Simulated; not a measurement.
# GeCP (doublet): PBE, r2SCAN, B97M-V, PBE0, B3LYP, CAM-B3LYP over vertical spin and charge gaps and displaced geometries, cc-pVDZ, part 2 of 3

Gaussian basis; cc-pVDZ, all electrons in the functionals. Earlier steps stand in the parts before.

### 14 B97M-V, charge 0, doublet

Contents of in.yaml:

```yaml
crystal:
  periodic: [false, false, false]
  atoms:
    - {symbol: Ge, position_ang: [0.000000, 0.000000, 1.762900]}
    - {symbol: C, position_ang: [0.000000, 0.000000, -0.094700]}
    - {symbol: P, position_ang: [0.000000, 0.000000, -1.668200]}
basis:
  gaussian: {orbitals: cc-pVDZ}
magnetization: {spin_polarized: true, initial_magnetization: 1}
hamiltonian: {xc: {name: B97M-V}}
```

Launch:

```bash
$ dft run in.yaml --threads 1 --pin off --events-out ev --progress --plain --max-ram 2393MiB
```

What it wrote, shortened:

```text
Functional definition: B97M-V
  name "B97M-V"
  cite "Mardirossian & Head-Gordon, J. Chem. Phys. 142, 074111 (2015) doi:10.1063/1.4907719"
  cite "Becke, J. Chem. Phys. 107, 8554 (1997) doi:10.1063/1.475007"
  cite "Vydrov & Van Voorhis, J. Chem. Phys. 133, 244103 (2010) doi:10.1063/1.3521275"
  # Of w^i u^j: cxij and so on, Table III.
[...]
  gx(w, u) = cx00 + cx01*u + cx02*u^2 + (cx10 + cx11*u)*w
[...]
      + integral(e_c_pw_mod_opposite_spin*gos(b97_w_opposite, b97_u_opposite)) + vv10(b, c)
654 factors; integrals over basis functions are off by at most 1.2e-3 eV
[...]
mean field -66827.51358995 eV, -2455.8658271150 hartree, gradient 2.0e-5 eV, S^2 0.762061; 1 other end points of the search recorded, 0 dependent functions left out
reference -66827.51363050 eV, -2455.8658286052 hartree; 27, 26 occupied and 32, 33 virtual orbitals, 654 factors
Total energy: -66827.51363050 eV, -2455.8658286052 hartree
```

Run time: 14 s. Hardware: 1 thread of Arm Neoverse V1, shared host.

From the report: ⟨S²⟩ of the determinant 0.762 (pure doublet: 0.75).

### 15 B97M-V, displaced geometry v1

Contents of in.yaml:

```yaml
crystal:
  periodic: [false, false, false]
  atoms:
    - {symbol: Ge, position_ang: [-0.015433, -0.009008, 1.784540]}
    - {symbol: C, position_ang: [-0.016266, -0.025151, -0.084213]}
    - {symbol: P, position_ang: [0.031698, 0.034159, -1.700327]}
basis:
  gaussian: {orbitals: cc-pVDZ}
magnetization: {spin_polarized: true, initial_magnetization: 1}
hamiltonian: {xc: {name: B97M-V}}
```

Same command.

What it wrote, shortened:

```text
Functional definition: B97M-V
  name "B97M-V"
  cite "Mardirossian & Head-Gordon, J. Chem. Phys. 142, 074111 (2015) doi:10.1063/1.4907719"
  cite "Becke, J. Chem. Phys. 107, 8554 (1997) doi:10.1063/1.475007"
  cite "Vydrov & Van Voorhis, J. Chem. Phys. 133, 244103 (2010) doi:10.1063/1.3521275"
  # Of w^i u^j: cxij and so on, Table III.
[...]
  gx(w, u) = cx00 + cx01*u + cx02*u^2 + (cx10 + cx11*u)*w
[...]
      + integral(e_c_pw_mod_opposite_spin*gos(b97_w_opposite, b97_u_opposite)) + vv10(b, c)
656 factors; integrals over basis functions are off by at most 1.1e-3 eV
[...]
mean field -66827.50794266 eV, -2455.8656195810 hartree, gradient 5.4e-6 eV, S^2 0.764048; 4 other end points of the search recorded, 0 dependent functions left out
reference -66827.50798334 eV, -2455.8656210758 hartree; 27, 26 occupied and 32, 33 virtual orbitals, 656 factors
Total energy: -66827.50798334 eV, -2455.8656210758 hartree
```

Wall time 2.3 min (1 thread of Arm Neoverse V1, shared host).

From the report: ⟨S²⟩ of the determinant 0.764 (pure doublet: 0.75).

From charge 0, doublet: +0.006 eV.

### 16 B97M-V, displaced geometry v2

Contents of in.yaml:

```yaml
crystal:
  periodic: [false, false, false]
  atoms:
    - {symbol: Ge, position_ang: [0.084376, 0.005225, 1.757898]}
    - {symbol: C, position_ang: [-0.080498, 0.013599, -0.088109]}
    - {symbol: P, position_ang: [-0.003878, -0.018825, -1.669789]}
basis:
  gaussian: {orbitals: cc-pVDZ}
magnetization: {spin_polarized: true, initial_magnetization: 1}
hamiltonian: {xc: {name: B97M-V}}
```

Same command.

What it wrote, shortened:

```text
Functional definition: B97M-V
  name "B97M-V"
  cite "Mardirossian & Head-Gordon, J. Chem. Phys. 142, 074111 (2015) doi:10.1063/1.4907719"
  cite "Becke, J. Chem. Phys. 107, 8554 (1997) doi:10.1063/1.475007"
  cite "Vydrov & Van Voorhis, J. Chem. Phys. 133, 244103 (2010) doi:10.1063/1.3521275"
  # Of w^i u^j: cxij and so on, Table III.
[...]
  gx(w, u) = cx00 + cx01*u + cx02*u^2 + (cx10 + cx11*u)*w
[...]
      + integral(e_c_pw_mod_opposite_spin*gos(b97_w_opposite, b97_u_opposite)) + vv10(b, c)
654 factors; integrals over basis functions are off by at most 1.2e-3 eV
[...]
mean field -66827.51626810 eV, -2455.8659255351 hartree, gradient 2.2e-6 eV, S^2 0.762504; 4 other end points of the search recorded, 0 dependent functions left out
reference -66827.51630868 eV, -2455.8659270265 hartree; 27, 26 occupied and 32, 33 virtual orbitals, 654 factors
Total energy: -66827.51630868 eV, -2455.8659270265 hartree
```

Wall time 52 s (1 thread of Arm Neoverse V1, shared host).

From the report: ⟨S²⟩ of the determinant 0.763 (pure doublet: 0.75).

From charge 0, doublet: -0.003 eV.

### 17 PBE0, charge 0, doublet

Contents of in.yaml:

```yaml
crystal:
  periodic: [false, false, false]
  atoms:
    - {symbol: Ge, position_ang: [0.000000, 0.000000, 1.762900]}
    - {symbol: C, position_ang: [0.000000, 0.000000, -0.094700]}
    - {symbol: P, position_ang: [0.000000, 0.000000, -1.668200]}
basis:
  gaussian: {orbitals: cc-pVDZ}
magnetization: {spin_polarized: true, initial_magnetization: 1}
hamiltonian: {xc: {name: PBE0}}
output: {forces: true, orbitals: {seedname: orbitals}}
```

Launched as before.

What it wrote:

```text
Functional definition: PBE0
  name "PBE0"
  cite "Adamo & Barone, J. Chem. Phys. 110, 6158 (1999) doi:10.1063/1.478522"
  cite "Perdew, Burke & Ernzerhof, Phys. Rev. Lett. 77, 3865 (1996) doi:10.1103/PhysRevLett.77.3865"
  parent pbe
  parameter a = 0.25
  parameter kappa = 0.804
  parameter beta = 0.06672455060314922
  exchange = (1 - a)*pbe_x(kappa = kappa, mu = beta*pi^2/3) + a*exact_x
  correlation = pbe_c(beta = beta)
654 factors; integrals over basis functions are off by at most 1.2e-3 eV
mean field evaluation 1: about -66821.0548 eV, gradient 3.7e1 eV
mean field evaluation 2: about -66798.1170 eV, gradient 6.3e1 eV
mean field evaluation 4: about -66828.3960 eV, gradient 3.2e0 eV
mean field evaluation 8: about -66828.5332 eV, gradient 3.8e-1 eV
mean field evaluation 16: about -66828.5361 eV, gradient 9.4e-4 eV
mean field evaluation 32: about -66828.2656 eV, gradient 2.0e0 eV
mean field -66828.53614670 eV, -2455.9034053825 hartree, gradient 6.9e-5 eV, S^2 0.774748; 3 other end points of the search recorded, 0 dependent functions left out
the calculation of the forces begins
reference -66828.53616827 eV, -2455.9034061750 hartree; 27, 26 occupied and 32, 33 virtual orbitals, 654 factors
Total energy: -66828.53616827 eV, -2455.9034061750 hartree
Atom 0 at     0.000000     0.000000     1.762900 Å, force    -0.000000    -0.000000     0.220227 eV/Å
Atom 1 at     0.000000     0.000000    -0.094700 Å, force     0.000000     0.000000     0.651193 eV/Å
Atom 2 at     0.000000     0.000000    -1.668200 Å, force    -0.000000    -0.000000    -0.871420 eV/Å
Dipole moment:    -0.000000    -0.000000     0.094508 e Å
```

It took 5.5 s on 1 thread of Arm Neoverse V1, shared host.

From the report: ⟨S²⟩ of the determinant 0.775 (pure doublet: 0.75).

### 18 PBE0, charge 0, quartet

Changes to in.yaml since step 17:

```diff
@@ -8,4 +8,4 @@
   gaussian: {orbitals: cc-pVDZ}
-magnetization: {spin_polarized: true, initial_magnetization: 1}
+magnetization: {spin_polarized: true, initial_magnetization: 3}
 hamiltonian: {xc: {name: PBE0}}
-output: {forces: true, orbitals: {seedname: orbitals}}
+output: {orbitals: {seedname: orbitals}}
```

Same command.

What it wrote, shortened:

```text
Functional definition: PBE0
  name "PBE0"
  cite "Adamo & Barone, J. Chem. Phys. 110, 6158 (1999) doi:10.1063/1.478522"
  cite "Perdew, Burke & Ernzerhof, Phys. Rev. Lett. 77, 3865 (1996) doi:10.1103/PhysRevLett.77.3865"
  parent pbe
[...]
654 factors; integrals over basis functions are off by at most 1.2e-3 eV
[...]
mean field -66826.20817027 eV, -2455.8178538268 hartree, gradient 2.1e-5 eV, S^2 3.809967; 1 other end points of the search recorded, 0 dependent functions left out
reference -66826.20819391 eV, -2455.8178546952 hartree; 28, 25 occupied and 31, 34 virtual orbitals, 654 factors
Total energy: -66826.20819391 eV, -2455.8178546952 hartree
```

Run time: 3.7 s. Hardware: 1 thread of Arm Neoverse V1, shared host.

From the report: ⟨S²⟩ of the determinant 3.810 (pure quartet: 3.75).

From charge 0, doublet: +2.328 eV.

### 19 PBE0, charge 1, singlet

Changes to in.yaml since step 18:

```diff
@@ -8,3 +8,4 @@
   gaussian: {orbitals: cc-pVDZ}
-magnetization: {spin_polarized: true, initial_magnetization: 3}
+total_charge: 1
+magnetization: {spin_polarized: true, initial_magnetization: 0}
 hamiltonian: {xc: {name: PBE0}}
```

Same command.

What it wrote, shortened:

```text
Functional definition: PBE0
  name "PBE0"
  cite "Adamo & Barone, J. Chem. Phys. 110, 6158 (1999) doi:10.1063/1.478522"
  cite "Perdew, Burke & Ernzerhof, Phys. Rev. Lett. 77, 3865 (1996) doi:10.1103/PhysRevLett.77.3865"
  parent pbe
[...]
654 factors; integrals over basis functions are off by at most 1.2e-3 eV
[...]
mean field -66821.24961809 eV, -2455.6356303949 hartree, gradient 4.0e-5 eV, S^2 0.000000; 1 other end points of the search recorded, 0 dependent functions left out
reference -66821.24963864 eV, -2455.6356311501 hartree; 26, 26 occupied and 33, 33 virtual orbitals, 654 factors
Total energy: -66821.24963864 eV, -2455.6356311501 hartree
```

Run time: 3 s. Hardware: 1 thread of Arm Neoverse V1, shared host.

From the report: ⟨S²⟩ of the determinant 0.000 (pure singlet: 0.00).

From charge 0, doublet: +7.287 eV.

### 20 PBE0, charge 1, triplet

Changes to in.yaml since step 19:

```diff
@@ -9,3 +9,3 @@
 total_charge: 1
-magnetization: {spin_polarized: true, initial_magnetization: 0}
+magnetization: {spin_polarized: true, initial_magnetization: 2}
 hamiltonian: {xc: {name: PBE0}}
```

Launched as before.

What it wrote, shortened:

```text
Functional definition: PBE0
  name "PBE0"
  cite "Adamo & Barone, J. Chem. Phys. 110, 6158 (1999) doi:10.1063/1.478522"
  cite "Perdew, Burke & Ernzerhof, Phys. Rev. Lett. 77, 3865 (1996) doi:10.1103/PhysRevLett.77.3865"
  parent pbe
[...]
654 factors; integrals over basis functions are off by at most 1.2e-3 eV
[...]
mean field -66818.71008990 eV, -2455.5423044556 hartree, gradient 1.2e-5 eV, S^2 2.007302; 4 other end points of the search recorded, 0 dependent functions left out
reference -66818.71011167 eV, -2455.5423052555 hartree; 27, 25 occupied and 32, 34 virtual orbitals, 654 factors
Total energy: -66818.71011167 eV, -2455.5423052555 hartree
```

Run time: 10 s. Hardware: 1 thread of Arm Neoverse V1, shared host.

From the report: ⟨S²⟩ of the determinant 2.007 (pure triplet: 2.00).

From charge 0, doublet: +9.826 eV.

The fields below are evaluated on a grid from the run's orbitals.

Frontier orbitals at PBE0/cc-pVDZ (alpha spin), with the share of their density that lies nearest to each atom:

```tsv
orbital	energy (eV)	lies on
HOMO	-11.53	P3 43 %; Ge1 41 %; C2 16 %
LUMO	-9.35	Ge1 50 %; P3 36 %; C2 13 %
```

ELF in a plane through or near 3 of the atoms.

Values, 10 rows by 14 columns:
```
0.00 0.00 0.00 0.01 0.02 0.00 0.00 0.00 0.01 0.03 0.05 0.02 0.00 0.00
0.00 0.00 0.10 0.36 0.32 0.06 0.01 0.03 0.09 0.29 0.53 0.38 0.09 0.00
0.00 0.01 0.43 0.77 0.67 0.20 0.06 0.15 0.26 0.55 0.81 0.84 0.43 0.01
0.00 0.11 0.81 0.95 0.83 0.47 0.36 0.54 0.48 0.34 0.47 0.92 0.88 0.11
0.00 0.23 0.91 0.89 0.36 0.29 0.59 0.48 0.48 0.50 0.53 0.72 0.96 0.29
0.00 0.25 0.92 0.80 0.77 0.31 0.54 0.43 0.44 0.72 0.68 0.65 0.96 0.33
0.00 0.18 0.88 0.96 0.32 0.45 0.58 0.65 0.51 0.21 0.25 0.83 0.94 0.20
0.00 0.05 0.66 0.90 0.81 0.34 0.16 0.33 0.39 0.53 0.74 0.94 0.71 0.05
0.00 0.01 0.31 0.65 0.56 0.14 0.03 0.09 0.19 0.48 0.77 0.72 0.28 0.01
0.00 0.00 0.01 0.09 0.11 0.02 0.00 0.01 0.04 0.12 0.21 0.10 0.01 0.00
```
The map spans 8.7 Å across and 5.2 Å up, centred on the molecule. Atoms in the plane (x, y in Å): Ge1 (1.8, 0.0), C2 (-0.1, 0.0), P3 (-1.7, 0.0).

log10 of the density (e/Å³) in the same plane.

Ten even steps from ' ' (-4.0) to '@' (2.2):
```
          ..........................::::::........      
      ....::::::::::::::::::::::::::::::::::::::....    
      ..::::::--------::::::::::------------::::::....  
    ..::::------==------------------======------::....  
  ....::------========----------============----::::....
  ..::----====++++++================++++++====----::....
  ..::--====++++++++++++++++++++++++++++++++====--::::..
..::::--==++++****************++++++******++++====--::..
..::::--==++++**####****************##%%%%**++++==--::..
..::::====++**##@@%%****######****##%%@@@@**++++==--::::
..::::====++**##@@%%##**##%%##****##%%@@@@**++++==--::::
..::::--==++++**####****************##%%%%**++++==--::..
..::::--==++++******************++++******++++====--::..
  ..::--====++++++++++++++++++++++++++++++++====--::::..
  ..::----====++++++================++++++====----::....
  ....::------========----------============----::::....
    ..::::------==------------------======------::....  
      ..::::::--------::::::::::------------::::::....  
      ....::::::::::::::..::::::::::::::::::::......    
          ............................::..........      
```
The map spans 8.7 Å across and 5.2 Å up, centred on the molecule. Atoms in the plane (x, y in Å): Ge1 (1.8, 0.0), C2 (-0.1, 0.0), P3 (-1.7, 0.0).

On the surface of density 0.002 e/bohr³ the electrostatic potential runs from 4.86 V near P3 to 7.27 V near Ge1.

The spin density lies nearest to P3 39 %; C2 37 %; Ge1 23 %.

### 21 PBE0, displaced geometry v1

Contents of in.yaml:

```yaml
crystal:
  periodic: [false, false, false]
  atoms:
    - {symbol: Ge, position_ang: [-0.015433, -0.009008, 1.784540]}
    - {symbol: C, position_ang: [-0.016266, -0.025151, -0.084213]}
    - {symbol: P, position_ang: [0.031698, 0.034159, -1.700327]}
basis:
  gaussian: {orbitals: cc-pVDZ}
magnetization: {spin_polarized: true, initial_magnetization: 1}
hamiltonian: {xc: {name: PBE0}}
output: {forces: true, orbitals: {seedname: orbitals}}
```

Launched as before.

What it wrote:

```text
Functional definition: PBE0
  name "PBE0"
  cite "Adamo & Barone, J. Chem. Phys. 110, 6158 (1999) doi:10.1063/1.478522"
  cite "Perdew, Burke & Ernzerhof, Phys. Rev. Lett. 77, 3865 (1996) doi:10.1103/PhysRevLett.77.3865"
  parent pbe
  parameter a = 0.25
  parameter kappa = 0.804
  parameter beta = 0.06672455060314922
  exchange = (1 - a)*pbe_x(kappa = kappa, mu = beta*pi^2/3) + a*exact_x
  correlation = pbe_c(beta = beta)
656 factors; integrals over basis functions are off by at most 1.1e-3 eV
mean field evaluation 1: about -66821.2306 eV, gradient 3.6e1 eV
mean field evaluation 2: about -66797.8642 eV, gradient 6.3e1 eV
mean field evaluation 4: about -66828.4425 eV, gradient 1.8e0 eV
mean field evaluation 8: about -66828.5224 eV, gradient 3.9e-1 eV
mean field evaluation 16: about -66828.5258 eV, gradient 2.4e-3 eV
mean field evaluation 32: about -66828.5258 eV, gradient 1.9e-6 eV
mean field evaluation 64: about -66828.5255 eV, gradient 1.7e-3 eV
mean field -66828.52580296 eV, -2455.9030252570 hartree, gradient 2.6e-10 eV, S^2 0.780858; 6 other end points of the search recorded, 0 dependent functions left out
the calculation of the forces begins
reference -66828.52582467 eV, -2455.9030260548 hartree; 27, 26 occupied and 32, 33 virtual orbitals, 656 factors
Total energy: -66828.52582467 eV, -2455.9030260548 hartree
Atom 0 at    -0.015433    -0.009008     1.784540 Å, force    -0.006508    -0.011054    -0.158118 eV/Å
Atom 1 at    -0.016266    -0.025151    -0.084213 Å, force     0.050638     0.067622    -1.078032 eV/Å
Atom 2 at     0.031698     0.034159    -1.700327 Å, force    -0.044131    -0.056568     1.236150 eV/Å
Dipole moment:     0.002551     0.004780     0.118047 e Å
```

Run time: 30 s. Hardware: 1 thread of Arm Neoverse V1, shared host.

From the report: ⟨S²⟩ of the determinant 0.781 (pure doublet: 0.75).

From charge 0, doublet: +0.010 eV.

The fields below are evaluated on a grid from the run's orbitals.

Frontier orbitals at PBE0/cc-pVDZ (alpha spin), with the share of their density that lies nearest to each atom:

```tsv
orbital	energy (eV)	lies on
HOMO	-5.31	Ge1 61 %; P3 30 %; C2 9 %
LUMO	-3.56	Ge1 59 %; P3 31 %; C2 10 %
```

ELF in a plane through or near 3 of the atoms.

Values, 10 rows by 14 columns:
```
0.00 0.00 0.00 0.00 0.01 0.01 0.01 0.00 0.00 0.00 0.00 0.00 0.00 0.00
0.00 0.00 0.05 0.16 0.19 0.20 0.24 0.15 0.02 0.03 0.11 0.14 0.05 0.00
0.00 0.02 0.29 0.51 0.50 0.44 0.48 0.39 0.10 0.12 0.40 0.60 0.31 0.02
0.00 0.15 0.74 0.88 0.69 0.64 0.71 0.66 0.33 0.17 0.31 0.83 0.79 0.16
0.01 0.33 0.91 0.83 0.47 0.34 0.67 0.51 0.44 0.51 0.53 0.66 0.92 0.34
0.01 0.36 0.93 0.74 0.85 0.29 0.47 0.29 0.44 0.76 0.58 0.59 0.92 0.38
0.01 0.24 0.84 0.91 0.32 0.58 0.77 0.73 0.48 0.16 0.20 0.75 0.88 0.24
0.00 0.06 0.48 0.71 0.64 0.56 0.63 0.58 0.24 0.16 0.39 0.78 0.55 0.06
0.00 0.01 0.16 0.33 0.36 0.35 0.43 0.35 0.08 0.07 0.23 0.36 0.16 0.01
0.00 0.00 0.01 0.03 0.06 0.07 0.09 0.05 0.01 0.01 0.02 0.02 0.01 0.00
```
The map spans 8.8 Å across and 5.3 Å up, centred on the molecule. Atoms in the plane (x, y in Å): Ge1 (1.8, 0.0), C2 (-0.1, 0.0), P3 (-1.7, 0.0).

On the surface of density 0.002 e/bohr³ the electrostatic potential runs from -0.63 V near C2 to 1.86 V near Ge1.

The spin density lies nearest to Ge1 51 %; P3 34 %; C2 16 % (beta excess).

### 22 PBE0, displaced geometry v2

Contents of in.yaml:

```yaml
crystal:
  periodic: [false, false, false]
  atoms:
    - {symbol: Ge, position_ang: [0.084376, 0.005225, 1.757898]}
    - {symbol: C, position_ang: [-0.080498, 0.013599, -0.088109]}
    - {symbol: P, position_ang: [-0.003878, -0.018825, -1.669789]}
basis:
  gaussian: {orbitals: cc-pVDZ}
magnetization: {spin_polarized: true, initial_magnetization: 1}
hamiltonian: {xc: {name: PBE0}}
output: {orbitals: {seedname: orbitals}}
```

Same command.

What it wrote, shortened:

```text
Functional definition: PBE0
  name "PBE0"
  cite "Adamo & Barone, J. Chem. Phys. 110, 6158 (1999) doi:10.1063/1.478522"
  cite "Perdew, Burke & Ernzerhof, Phys. Rev. Lett. 77, 3865 (1996) doi:10.1103/PhysRevLett.77.3865"
  parent pbe
[...]
654 factors; integrals over basis functions are off by at most 1.2e-3 eV
[...]
mean field -66828.53712412 eV, -2455.9034413019 hartree, gradient 8.5e-6 eV, S^2 0.776037; 6 other end points of the search recorded, 0 dependent functions left out
reference -66828.53714572 eV, -2455.9034420959 hartree; 27, 26 occupied and 32, 33 virtual orbitals, 654 factors
Total energy: -66828.53714572 eV, -2455.9034420959 hartree
```

It took 13 s on 1 thread of Arm Neoverse V1, shared host.

From the report: ⟨S²⟩ of the determinant 0.776 (pure doublet: 0.75).

From charge 0, doublet: -0.001 eV.

(Part 2 of 3 ends here.)
